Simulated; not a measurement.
**GeAs (quartet): from a generated start to a stationary point**

Aim: relax a generated start of GeAs (quartet) and see which bonds hold.

Computed with an electronic-structure code, Gaussian basis. Level: UKS PBE0/def2-TZVP.

### 1 Where the work starts

2 atoms, charge 0, spin multiplicity 4.

Atoms are counted from 1 here; the program's logs count them from 0.

Bond lengths: Ge1–As2 2.223 Å.

The start is set by covalent radii. Sticks and bond lists go by distance. No spin-orbit coupling is included. 

### 2 The run

in.yaml reads:

```yaml
crystal:
  periodic: [false, false, false]
  atoms:
    - {symbol: Ge, position_ang: [0.000000, 0.000000, 0.000000]}
    - {symbol: As, position_ang: [0.000000, 0.000000, 2.222700]}
basis:
  gaussian: {orbitals: def2-TZVP}
magnetization: {spin_polarized: true, initial_magnetization: 3}
hamiltonian: {xc: pbe0}
relax: {f_tol: 0.004, max_steps: 80}
```

On the command line:

```console
$ dft run in.yaml --threads 1 --pin off --events-out ev --progress --plain --max-ram 2176MiB
```

What it wrote:

```text
Functional definition: PBE0
  name "PBE0"
  cite "Adamo & Barone, J. Chem. Phys. 110, 6158 (1999) doi:10.1063/1.478522"
  cite "Perdew, Burke & Ernzerhof, Phys. Rev. Lett. 77, 3865 (1996) doi:10.1103/PhysRevLett.77.3865"
  parent pbe
  parameter a = 0.25
  parameter kappa = 0.804
  parameter beta = 0.06672455060314922
  exchange = (1 - a)*pbe_x(kappa = kappa, mu = beta*pi^2/3) + a*exact_x
  correlation = pbe_c(beta = beta)
659 factors; integrals over basis functions are off by at most 3.3e-4 eV
mean field evaluation 1: about -117341.0271 eV, gradient 1.0e1 eV
mean field evaluation 2: about -117340.9856 eV, gradient 1.0e1 eV
mean field evaluation 4: about -117341.3617 eV, gradient 5.4e-1 eV
mean field evaluation 8: about -117341.3919 eV, gradient 3.4e-2 eV
mean field evaluation 16: about -117341.5896 eV, gradient 9.7e-1 eV
mean field evaluation 32: about -117341.8951 eV, gradient 9.7e-5 eV
mean field evaluation 64: about -117341.8888 eV, gradient 3.7e-1 eV
mean field evaluation 96: about -117341.8914 eV, gradient 5.0e-1 eV
mean field -117341.89511663 eV, -4312.2351083428 hartree, gradient 1.9e-7 eV, S^2 3.771360; 11 other end points of the search recorded, 0 dependent functions left out
the calculation of the forces begins
reference -117341.89513731 eV, -4312.2351091031 hartree; 34, 31 occupied and 62, 65 virtual orbitals, 659 factors
relax step   1: F+E_penalty+E_count = -117341.89511663 eV  Δ(F+E_penalty+E_count) = +0.000e0 eV  max|allowed force component| = 3.817e0 eV/Å  Δτ_max = 0.0000 Å  (455 SCF iters, accepted)
these checks for a lower state are left out or cut short: starts, cluster_reference, orbital_swaps, neighbouring_geometries, increment
659 factors; integrals over basis functions are off by at most 3.3e-4 eV
mean field evaluation 128: about -117342.1867 eV, gradient 8.3e0 eV
mean field -117342.41992000 eV, -4312.2543945109 hartree, gradient 2.1e-5 eV, S^2 3.759562; 0 other end points of the search recorded, 0 dependent functions left out
the calculation of the forces begins
reference -117342.41994155 eV, -4312.2543953028 hartree; 34, 31 occupied and 62, 65 virtual orbitals, 659 factors
relax step   2: F+E_penalty+E_count = -117342.41992000 eV  Δ(F+E_penalty+E_count) = -5.248e-1 eV  max|allowed force component| = 7.248e-1 eV/Å  Δτ_max = 0.1144 Å  (61 SCF iters, accepted)
these checks for a lower state are left out or cut short: starts, cluster_reference, orbital_swaps, neighbouring_geometries, increment
659 factors; integrals over basis functions are off by at most 3.5e-4 eV
mean field -117342.44717681 eV, -4312.2553961802 hartree, gradient 1.5e-5 eV, S^2 3.759667; 0 other end points of the search recorded, 0 dependent functions left out
the calculation of the forces begins
reference -117342.44719854 eV, -4312.2553969789 hartree; 34, 31 occupied and 62, 65 virtual orbitals, 659 factors
relax step   3: F+E_penalty+E_count = -117342.44717681 eV  Δ(F+E_penalty+E_count) = -2.726e-2 eV  max|allowed force component| = 5.989e-2 eV/Å  Δτ_max = 0.0437 Å  (44 SCF iters, accepted)
these checks for a lower state are left out or cut short: starts, cluster_reference, orbital_swaps, neighbouring_geometries, increment
659 factors; integrals over basis functions are off by at most 3.5e-4 eV
mean field -117342.44740636 eV, -4312.2554046161 hartree, gradient 1.3e-5 eV, S^2 3.759654; 0 other end points of the search recorded, 0 dependent functions left out
the calculation of the forces begins
reference -117342.44742808 eV, -4312.2554054143 hartree; 34, 31 occupied and 62, 65 virtual orbitals, 659 factors
relax step   4: F+E_penalty+E_count = -117342.44740636 eV  Δ(F+E_penalty+E_count) = -2.296e-4 eV  max|allowed force component| = 6.353e-3 eV/Å  Δτ_max = 0.0035 Å  (39 SCF iters, accepted)
these checks for a lower state are left out or cut short: starts, cluster_reference, orbital_swaps, neighbouring_geometries, increment
659 factors; integrals over basis functions are off by at most 3.5e-4 eV
mean field evaluation 160: about -117342.4474 eV, gradient 4.2e-5 eV
mean field -117342.44740893 eV, -4312.2554047105 hartree, gradient 2.3e-5 eV, S^2 3.759653; 0 other end points of the search recorded, 0 dependent functions left out
the calculation of the forces begins
reference -117342.44743065 eV, -4312.2554055087 hartree; 34, 31 occupied and 62, 65 virtual orbitals, 659 factors
relax step   5: F+E_penalty+E_count = -117342.44740893 eV  Δ(F+E_penalty+E_count) = -2.569e-6 eV  max|allowed force component| = 5.352e-5 eV/Å  Δτ_max = 0.0004 Å  (33 SCF iters, accepted)
659 factors; integrals over basis functions are off by at most 3.5e-4 eV
mean field evaluation 192: about -117342.0611 eV, gradient 3.1e0 eV
mean field -117342.44740954 eV, -4312.2554047330 hartree, gradient 2.7e-5 eV, S^2 3.759653; 4 other end points of the search recorded, 0 dependent functions left out
the calculation of the forces begins
reference -117342.44743119 eV, -4312.2554055287 hartree; 34, 31 occupied and 62, 65 virtual orbitals, 659 factors
Total energy: -117342.44743119 eV, -4312.2554055287 hartree
Atom 0 at     0.000000     0.000000    -0.154235 Å, force    -0.000000    -0.000000     0.000054 eV/Å
Atom 1 at    -0.000000    -0.000000     2.376935 Å, force    -0.000000    -0.000000    -0.000054 eV/Å
Dipole moment:     0.000000     0.000000    -0.068499 e Å
```

It took 53 s on 1 thread of Intel Xeon Platinum 8375C at 2.90GHz, shared host; peak memory 0.32 GiB.

The steps of the relaxation:

| step | energy from step 1 (eV) | largest force component (eV/Å) |
| --- | --- | --- |
| 1 | 0.0000 | 3.8170 |
| 2 | -0.5248 | 0.7248 |
| 3 | -0.5521 | 0.0599 |
| 4 | -0.5523 | 0.0064 |
| 5 | -0.5523 | 0.0001 |

The bond:

| bond | before (Å) | after (Å) | change (Å) |
| --- | --- | --- | --- |
| Ge1–As2 | 2.223 | 2.531 | +0.308 |

Mulliken charges at the end point, from the report:

| atom | value (e) |
| --- | --- |
| Ge1 | 0.13 |
| As2 | -0.13 |

At the end: Bond lengths: Ge1–As2 2.531 Å.

### 3 Results

| quantity | value |
| --- | --- |
| steps | 5 |
| energy gained | 0.552 eV |
| shift from the start (rms) | 0.154 Å |
| total energy | -117342.4474 eV |
| dipole moment | 0.33 D |
| ⟨S²⟩ | 3.760 |

**Reading.** The bonds of the start are those of the end. Ge1–As2 went from 2.223 to 2.531 Å. 
